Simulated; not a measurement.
# MnO (Fm-3m): seeking the equilibrium cell

Aim: the volume at which the pressure of MnO (Fm-3m) vanishes.

Program: an electronic-structure code. Level of theory: DFT PBE+U (U_eff = 3.9 eV on Mn 3d), scalar-relativistic, plane waves, PAW. These are calculated values, not measurements.

These runs use a low cutoff (300 eV) and a coarse mesh on purpose, to show what cheap settings give: their numbers aren't properties of the material.

### 1 Starting point

The structure is cubic, space group Fm-3m (No. 225). Conventional cell: a = 4.446 Å, b = 4.446 Å, c = 4.446 Å, α = 90.00°, β = 90.00°, γ = 90.00°. Mn (site symmetry m-3m) is surrounded by 6 O at 2.22 Å. Around O (site symmetry m-3m) lie 6 Mn at 2.22 Å.

As a file:

```cif
data_structure
_symmetry_space_group_name_H-M 'P 1'
_symmetry_Int_Tables_number 1
_cell_length_a 3.1438
_cell_length_b 3.1438
_cell_length_c 3.1438
_cell_angle_alpha 60.000
_cell_angle_beta 60.000
_cell_angle_gamma 60.000
_cell_volume 21.97
loop_
_atom_site_label
_atom_site_type_symbol
_atom_site_fract_x
_atom_site_fract_y
_atom_site_fract_z
_atom_site_occupancy
Mn1 Mn 0.00000 0.00000 0.00000 1
O1 O 0.50000 0.50000 0.50000 1
```

The moments start at Mn 5.00 μB.

### 2 First run, at the start cell

input.yaml

```yaml
crystal:
  lattice:
    - [0.0, 2.223, 2.223]
    - [2.223, 0.0, 2.223]
    - [2.223, 2.223, 0.0]
  atoms:
    - { symbol: Mn, position: [0.0, 0.0, 0.0], spin: 5.0 }
    - { symbol: O, position: [0.5, 0.5, 0.5] }
basis:
  ecutwfc: 300
  ecutrho_ratio: 4
kpoints:
  mp_grid: { grid: [5, 5, 5] }
hamiltonian:
  xc: pbe
  hubbard: { sites: [{ species: Mn, l: d, u_eff: 3.9 }] }
scf:
  occupations: { method: gaussian, width: 0.05 }
output:
  forces: true
  stress: true
  eigenvalues: true
  populations: true
  hubbard: { sites: [{ species: Mn, l: d }] }
magnetization:
  spin_polarized: true
```

The run is started by

```console
$ dft run input.yaml --threads 1 --pin off --max-ram 2560MiB --backend cpu --events-out ev --progress --plain --runs-dir out
```

What it wrote (excerpt; [...] marks lines left out):

```text
Warning: basis.ecutwfc = 300 eV is below the records' recommended 420 eV, and the density's cutoff is lower with it unless basis.ecutrho_ratio is high enough to keep the records' density cutoff: compare with a run at a higher cutoff
Warning: basis.ecutrho_ratio = 4 (ecutrho = 1200 eV) is below the records' recommended 1680 eV
Warning: RAYON_NUM_THREADS=1 ignored (pool sized by the plan → 1); use --threads N
Mn: projections on atomic orbitals take those of the free atom [Ne] 3s2 3p6 3d5 4s2, of charge +0.00 (hamiltonian.pseudopotentials.projection_atoms); the dataset's partial waves leave at most 9.0e-7 of an orbital's norm unspanned inside its sphere
O: projections on atomic orbitals take those of the free atom [He] 2s2 2p4, of charge +0.00 (hamiltonian.pseudopotentials.projection_atoms); the dataset's partial waves leave at most 1.9e-8 of an orbital's norm unspanned inside its sphere
[...]
Pseudopotentials: kind: paw
Pseudopotential: Mn, paw, valence charge 15, recommended cutoff 420 eV (normal), Mn.paw
Pseudopotential: O, paw, valence charge 6, recommended cutoff 420 eV (normal), O.paw
Functional definition: PBE
[...]
Crystal: 2 atoms, lattice volume = 21.971 Å³
Basis set: ecut = 300 eV, 259 PW (Γ), exchange–correlation on 36×36×36 points (8 copies of the dense FFT grid, shifted against one another)
Bands: 17, of which v1, the nominal top of the filled ones, is band 11 counted from 1 (10 counted from 0)
Symmetry: 48 space group operations
Space group: Fm-3m (ITA 225), of the structure as read, at distance tolerance 2.8e-5 Å
[...]
SCF converged after 10 iterations
Magnetization: 5.0000 μB (13.0000 up, 8.0000 down)
Absolute magnetization: 5.0000 μB (∫|ρ↑−ρ↓|, with the PAW one-centre terms)
Spin contamination: 0.0046 ħ² per cell (⟨S²⟩ above its minimum at these occupations)
Per-site moments (μB) at R_I (Å): [(4.283872615782145, 0.9169875), (0.18185109012330186, 0.9169875)]
Free energy (F): -4464.967563 eV
[...]
E sigma→0 (E₀):  -4464.967563 eV
Entropy (-TS):   -0.000000 eV (-0.000 meV/atom)
Fermi energy:    12.727995 eV
[...]
--- Forces (eV/Å), atoms counted from 1 ---
  atom   1  Mn    -0.00000000     0.00000000    -0.00000000
  atom   2  O      0.00000000    -0.00000000     0.00000000
[...]
--- Stress (GPa, compression-positive) ---
        9.576036       0.000000       0.000000
        0.000000       9.576036       0.000000
       -0.000000       0.000000       9.576036
  P = ⅓ Tr σ = 9.5760 GPa (95.760 kbar)
--- Band table (eV; the first three rows and the last of 20) ---
  k-point 0 ↑: bands = ["-68.5460", "-37.2655", "-37.2655", "-37.2655", "-6.6202", "7.9952", "7.9952", "7.9952", "8.5495", "8.5495", "10.0317", "10.0317", "10.0317", "12.8593", "27.2699", "29.5328", "29.5328"]
[...]
Occupation matrices written to <dir>
--- Löwdin populations: 2 sites ---
  site symbol       q [e]    m [muB]
     0     Mn     13.7480     4.7505
     1      O      7.1349     0.2272
  spilling = 0.005579 (of n_electrons = 21.000000)
--- Occupation matrices: 1 shell (run DFT+U table (all-electron-ortho-atomic); ε = 1.70e-3) ---
  Mn0 d_3D: site group Oh (m-3m)
  Mn0 d_3D up     Tr n = 4.9857  λ = 0.995 0.995 0.999 0.999 0.999  [2× z2 0.50 (Eg 1.00) Eg(1.00) | 3× xz 0.33 (T2g 1.00) T2g(1.00)]
  Mn0 d_3D dn     Tr n = 0.2689  λ = 0.030 0.030 0.030 0.089 0.089  [3× xz 0.33 (T2g 1.00) T2g(1.00) | 2× z2 0.50 (Eg 1.00) Eg(1.00)]
  Tr n, λ and their labels are of the run-group-symmetrised matrices; stabiliser: 48 of 96 elements of G0×{1,Θ} (closed), max defect 2.7e-15 at τ = 3.6e-4
```

It took 3 s on 1 thread of Intel Xeon Platinum 8175M at 2.50GHz (Skylake/Cascade Lake), shared host; peak memory 0.35 GiB.

This gives: volume 10.985 Å³/atom, pressure 9.58 GPa, gap on the mesh 0.29 eV, moments in the atoms' spheres Mn 4.28; O 0.18 μB.

### 3 The same volume, run 2

input.yaml, as its differences from that of step 2:

```diff
@@ -12,3 +12,3 @@
 kpoints:
-  mp_grid: { grid: [5, 5, 5] }
+  mp_grid: { grid: [6, 6, 6] }
 hamiltonian:
@@ -18,2 +18,3 @@
   occupations: { method: gaussian, width: 0.05 }
+  lower_state_search: "off"
 output:
@@ -26 +27,7 @@
   spin_polarized: true
+checkpoint:
+  read: start.run
+  write: ck
+  compress: false
+  write_wavefunctions: false
+  write_every: 100000
```

start.run holds the state that an earlier run reached from these same starting moments.

The run is started by

```console
$ dft run input.yaml --threads 1 --pin off --max-ram 2560MiB --backend cpu --events-out ev --progress --plain --runs-dir out
```

What it wrote:

```text
Warning: basis.ecutwfc = 300 eV is below the records' recommended 420 eV, and the density's cutoff is lower with it unless basis.ecutrho_ratio is high enough to keep the records' density cutoff: compare with a run at a higher cutoff
Warning: basis.ecutrho_ratio = 4 (ecutrho = 1200 eV) is below the records' recommended 1680 eV
Warning: RAYON_NUM_THREADS=1 ignored (pool sized by the plan → 1); use --threads N
Mn: projections on atomic orbitals take those of the free atom [Ne] 3s2 3p6 3d5 4s2, of charge +0.00 (hamiltonian.pseudopotentials.projection_atoms); the dataset's partial waves leave at most 9.0e-7 of an orbital's norm unspanned inside its sphere
O: projections on atomic orbitals take those of the free atom [He] 2s2 2p4, of charge +0.00 (hamiltonian.pseudopotentials.projection_atoms); the dataset's partial waves leave at most 1.9e-8 of an orbital's norm unspanned inside its sphere
Engine: dft, x86_64-unknown-linux-gnu
[... 4 set-up lines as earlier in the session ...]
  parameter kappa = 0.804
  parameter beta = 0.06672455060314922
  exchange = pbe_x(kappa = kappa, mu = beta*pi^2/3)
  correlation = pbe_c(beta = beta)
Crystal: 2 atoms, lattice volume = 21.971 Å³
Basis set: ecut = 300 eV, 259 PW (Γ), exchange–correlation on 36×36×36 points (8 copies of the dense FFT grid, shifted against one another)
Bands: 17, of which v1, the nominal top of the filled ones, is band 11 counted from 1 (10 counted from 0)
[... 2 set-up lines as earlier in the session ...]
Magnetic group: BNS 225.116 (UNI 1618), of the structure as read, at distance tolerance 2.8e-5 Å
k-points: 16 of 216
Non-local potential: Mn, projectors of the file, l = 0: 3, l = 1: 2, l = 2: 3, l = 3: 1
Non-local potential: O, projectors of the file, l = 0: 2, l = 1: 2, l = 2: 1
PAW form: soft (Blöchl's): semilocal exchange-correlation on the pseudo side does not see the compensation charge
PAW one-centre angular grid: Mn, 590 points (default); XC on 64 Gauss nodes
PAW one-centre angular grid: O, 110 points (default); XC on 64 Gauss nodes
Initial density: read from a saved state, or passed on in memory by an earlier SCF of this step, an earlier step, the calling program or the single point that the run made first
Stability of the state it starts from, as read at its close in the collinear treatment: not read negative (Ritz values of 1 − χ₀K, real part plus size of imaginary part, from 0.90 to 1.0, by its mixing steps under the symmetry group of the SCF that read it); its run was given moments
Starting moments: Σ|m| = 5 μB on 1 of 2 sites; this step starts from the density that it was given
Initial wavefunctions: pseudopotential atomic-orbital guess
Functional: x = pbe(κ = 0.804, μ = 0.2195149727645171), c = pbe(β = 0.06672455060314922)
iter 1 solved again at ethr=5.31e-8 eV; its pass at ethr=3.10e-3 eV (dr2=1.11e-5 eV) is discarded
SCF iter   1: F=—  HF=-4464.976477 eV  |F-HF|=—  |Δ(HF+E_count)|=         —  Δρ=1.96e-4 (↑1.96e-4 ↓6.71e-5)  dr2=1.14e-5  dr2_m=1.39e-6  M=5.000 μB ∫|m|=5.000 μB  β_m=0.30  ethr=5.31e-8  ⟨swp⟩=2.2  Hψ=3401  notcnv=0
preconditioner: auto → none  [insulator: Δε(μ)=0.114 eV  Ē_g=14.498 eV  σ=0.050 eV  W_gap=0.85  n_scr=8 (ndim 8)  ℏωp=28.6 eV  f_vac=0.000  D(μ)=0.07/eV (n_scr^D=0)  ε∞_Penn≈4.9]
SCF iter   2: F=—  HF=-4464.976477 eV  |F-HF|=—  |Δ(HF+E_count)|=   8.54e-7  Δρ=1.21e-4 (↑1.21e-4 ↓6.91e-5)  dr2=2.23e-6  dr2_m=7.97e-7  M=5.000 μB ∫|m|=5.000 μB  β_m=0.39  ethr=5.31e-8  ⟨swp⟩=1.9  Hψ=611  notcnv=0
SCF iter   3: F=—  HF=-4464.976477 eV  |F-HF|=—  |Δ(HF+E_count)|=   8.39e-7  Δρ=6.16e-5 (↑6.16e-5 ↓2.98e-5)  dr2=5.82e-7  dr2_m=2.48e-7  M=5.000 μB ∫|m|=5.000 μB  β_m=0.49  ethr=1.06e-8  ⟨swp⟩=1.7  Hψ=631  notcnv=0
SCF iter   4: F=-4464.976478 eV  HF=-4464.976478 eV  |F-HF|=1.83e-8  |Δ(HF+E_count)|=   4.11e-7  Δρ=1.61e-5 (↑1.49e-5 ↓1.61e-5)  dr2=2.63e-8  dr2_m=3.94e-8  M=5.000 μB ∫|m|=5.000 μB  ethr=4.76e-10  ⟨swp⟩=2.2  Hψ=1697  notcnv=0
SCF 1 converged in 4 iterations: F = -4464.976478 eV  dr2 = 2.63e-8
SCF converged after 4 iterations
Magnetization: 5.0000 μB (13.0000 up, 8.0000 down)
Absolute magnetization: 5.0000 μB (∫|ρ↑−ρ↓|, with the PAW one-centre terms)
Spin contamination: 0.0049 ħ² per cell (⟨S²⟩ above its minimum at these occupations)
Per-site moments (μB) at R_I (Å): [(4.283568873004906, 0.9169875), (0.18090717197223513, 0.9169875)]
Free energy (F): -4464.976478 eV
Harris-Foulkes:  -4464.976478 eV  (|F-HF|=1.83e-8)
Internal energy: -4464.976387 eV  (E = F + TS)
E sigma→0 (E₀):  -4464.976432 eV
Entropy (-TS):   -0.000091 eV (-0.046 meV/atom)
Fermi energy:    12.817926 eV
--- Per-component energies (eV) ---
  E_band       = -257.395452
  E_kinetic    = 477.435312
  E_local      = -2233.190929  (includes V_loc(G=0)·N_el)
  E_nonlocal   = 303.092636
  E_hartree    = 895.807058
  E_xc         = -185.531569
  E_vxc        = -237.009400  (∫ρ·V_xc dr)
  E_hubbard    = 0.516363  (on-site DFT+U / exact-exchange correction)
  E_vhub       = -9.212879  (the Hubbard potential's part of the band-sum identity)
  E_paw        = -1467.621788  (= ΣΔE_a)
  E_vpaw       = -350.141063  (= ΣTr[D̂ρ^β])
  E_aug_tail   = 0.009050  (compensation charges beyond the density's cutoff)
  E_ewald      = -2255.492519
  E_smearing   = -0.000091  (= −TS)
  E_closure    = -0.000000  (closes the sum)
  Σ components = -4464.976478   (vs F -4464.976478, Δ=0.00e0)
--- Forces (eV/Å), atoms counted from 1 ---
  atom   1  Mn    -0.00000000     0.00000000    -0.00000000
  atom   2  O      0.00000000    -0.00000000     0.00000000
  max |Σ_I F_I| component: 9.53e-30 eV/Å
--- Stress (GPa, compression-positive) ---
        9.734024       0.000000       0.000000
        0.000000       9.734024      -0.000000
        0.000000       0.000000       9.734024
  P = ⅓ Tr σ = 9.7340 GPa (97.340 kbar)
--- Band table (eV; the first three rows and the last of 32) ---
  k-point 0 ↑: bands = ["-68.5474", "-37.2668", "-37.2668", "-37.2668", "-6.6231", "7.9940", "7.9940", "7.9940", "8.5492", "8.5492", "10.0288", "10.0288", "10.0288", "12.8568", "27.2668", "29.5311", "29.5311"]
  k-point 1 ↑: bands = ["-68.5459", "-37.2856", "-37.2712", "-37.2712", "-6.3930", "7.1921", "7.5411", "7.5411", "8.2808", "8.2808", "9.3609", "11.0193", "11.0193", "14.4961", "24.8237", "28.4610", "28.4610"]
  k-point 2 ↑: bands = ["-68.5435", "-37.3129", "-37.2734", "-37.2734", "-5.8827", "5.4671", "6.6322", "6.6322", "8.6888", "8.6888", "9.6418", "12.2574", "12.2574", "16.4143", "22.0603", "26.1838", "26.1838"]
  k-point 15 ↓: bands = ["-63.4886", "-32.3734", "-32.3508", "-32.3426", "-5.1497", "7.5593", "8.5833", "8.7237", "15.4987", "17.0571", "17.1045", "17.6099", "17.6511", "21.7192", "22.6987", "24.0934", "26.8131"]
Occupation matrices written to <dir>
--- Löwdin populations: 2 sites ---
  site symbol       q [e]    m [muB]
     0     Mn     13.7485     4.7509
     1      O      7.1341     0.2265
  spilling = 0.005591 (of n_electrons = 21.000000)
--- Occupation matrices: 1 shell (run DFT+U table (all-electron-ortho-atomic); ε = 2.83e-3) ---
  Mn0 d_3D: site group Oh (m-3m)
  Mn0 d_3D up     Tr n = 4.9853  λ = 0.994 0.994 0.999 0.999 0.999  [2× z2 0.50 (Eg 1.00) Eg(1.00) | 3× xz 0.33 (T2g 1.00) T2g(1.00)]
  Mn0 d_3D dn     Tr n = 0.2688  λ = 0.030 0.030 0.030 0.089 0.089  [3× xz 0.33 (T2g 1.00) T2g(1.00) | 2× z2 0.50 (Eg 1.00) Eg(1.00)]
  Tr n, λ and their labels are of the run-group-symmetrised matrices; stabiliser: 48 of 96 elements of G0×{1,Θ} (closed), max defect 2.5e-15 at τ = 6.0e-4
```

Run time: 2.9 s. Hardware: 1 thread of Intel Xeon Platinum 8175M at 2.50GHz (Skylake/Cascade Lake), shared host; peak memory 0.33 GiB.

This gives: volume 10.985 Å³/atom, pressure 9.73 GPa, mesh gap 0.11 eV, moments in the atoms' spheres Mn 4.28; O 0.18 μB.

[end of part 1 of 2]
